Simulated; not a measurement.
**AlCo (Pm-3m): check of PAW against all-electron LAPW, by script**

How well does PAW follow the all-electron answer for AlCo (Pm-3m)? The task is a check of PAW against all-electron LAPW, for AlCo (Pm-3m).

Program: the Python package of the program. The levels of theory stand in the script. These are calculated values, not measurements.

## (1) The system

The structure is cubic, space group Pm-3m (No. 221). The conventional cell has a = 2.819 Å, b = 2.819 Å, c = 2.819 Å, α = 90.00°, β = 90.00°, γ = 90.00°. Al (site symmetry m-3m) has 8 Co at 2.44 Å as nearest neighbours. Co (site symmetry m-3m) is surrounded by 8 Al at 2.44 Å.

The script holds or builds the structure itself.

## (2) The script

File paw_lapw.py:

```python
import dft as az
import numpy as np
import pandas as pd

FUNCTIONAL = 'PBE'
MESH = (10, 10, 10)
SMEARING = 'fermi_dirac'
WIDTH_EV = 0.15
TOLERANCE = 1e-09


def count_gap(report):
    # lowest empty less highest filled band, counting bands; zero where they overlap
    return max(report.get('gap_by_band_count_ev') or 0.0, 0.0)

xtal = (
    az.Lattice.from_parameters(2.819403, 2.819403, 2.819403, alpha=90.0, beta=90.0, gamma=90.0)
    .atom('Al', (0.0, 0.0, 0.0))
    .atom('Co', (0.5, 0.5, 0.5))
    .moments(Co=2.5)
)

job = xtal.calculation()
job = job.functional(FUNCTIONAL)
job = job.kpoints(*MESH).occupations(SMEARING, width=WIDTH_EV)
job = job.spin(az.SpinTreatment.COLLINEAR).scf(tolerance=TOLERANCE)
job = job.stress()
job = job.forces()
job = job.band_table()
variants = {
    'PAW': job.pseudopotentials('paw'),
    'LAPW': job.pseudopotentials('all_electron', lapw=True),
}
rows = []
for label, variant in variants.items():
    rep = variant.run().report
    levels = np.array(rep['eigenvalues_ev'][0]) - rep['fermi_energy_ev']
    print(label, 'levels at the first k-point near E_F:', np.round(levels[np.abs(levels) < 5], 3))
    rows.append((label, rep['n_electrons'], np.trace(rep['stress_gpa']) / 3, count_gap(rep), rep['magnetization_mub']))
print(pd.DataFrame(rows, columns=['treatment', 'electrons in bands', 'P GPa', 'gap by band count eV', 'moment muB']).round(4).to_string(index=False))
```

## (3) Launch

Launch:

```
$ python paw_lapw.py
```

The log of the run:

```text
DeckWarning: basis.ecutwfc = 420 eV, auto-derived from the records' recommended cutoffs: set by Al (normal level)
DeckWarning: output.stress: scf.convergence.dr2_threshold = 1e-9 eV is looser than the 2e-10 eV advised for a printed stress (1e-10 eV for each atom of the cell: 2). What an SCF threshold leaves in a stress goes as its square root, and in the free energy as the threshold itself, and one threshold admits the most on a [...]
RunWarning: the starting moments were not kept: the SCF closed with an absolute magnetisation of 1.9e-7 μB, where they sum to 2.5 μB in size (1 site). That is at most 0.1 of that sum. Measured as dr2_m measures the in/out step, that magnetisation stands 4.4e-14 eV from none, at or under the dr2_threshold of 1.0e-9 eV: [...]
PAW levels at the first k-point near E_F: [-3.046 -3.046 -0.799 -0.799 -0.799]
LAPW levels at the first k-point near E_F: [-3.044 -3.044 -0.799 -0.799 -0.799]
treatment  electrons in bands  P GPa  gap by band count eV  moment muB
      PAW                20.0 7.0204                   0.0        -0.0
     LAPW                28.0 6.9598                   0.0        -0.0
```

(Warnings from the package without file and line, shortened, repeats left out.)

It took 47 s on 1 thread of Arm Neoverse V1, shared host; peak memory 0.64 GiB.

## (4) What each run gave

One row for each of the 2 runs:

```csv
run,potentials,energy (eV/atom),pressure (GPa),SCF cycles,CPU time (s)
1,paw,-2832.4271,7.02,13,5
2,all_electron,-22263.1518,6.96,13,41
```

Energies are free energies F = E - TS of the smeared occupations. Totals hang on method, basis and potentials, so only like runs compare.

## (5) Results

| quantity | value |
| --- | --- |
| runs compared | 2 |
| difference in pressure | 0.06 GPa |

**Reading.** PAW gives 7.020 GPa and LAPW 6.960 GPa, 0.06 GPa apart. They took 5.0 and 41.2 s of processor time. What to keep in mind:
- The SCF didn't keep the moments it started from (some shrank, vanished or turned); what is printed is the state reached.
- The computed bands are complete only to about 5.6 eV above the Fermi level.
- For a metal this k-point mesh is coarse: on a finer one energies can move by several to tens of meV an atom and pressures by half a GPa or more, differences at one mesh by less.
- A Fermi-Dirac width this large means warm electrons, whose thermal share enters the free energy.
- At these settings the cell as given stands under about 7 GPa, so it isn't at this functional's equilibrium volume.
- The structure comes from a database of computed cells and needn't be a stable or known phase.
- Pressure is positive in compression; the treatments may keep other shells as core, so totals and counts of electrons can differ. The starting moments were not kept in at least one run, so it stands on a weaker or other magnetic state than the one typed.
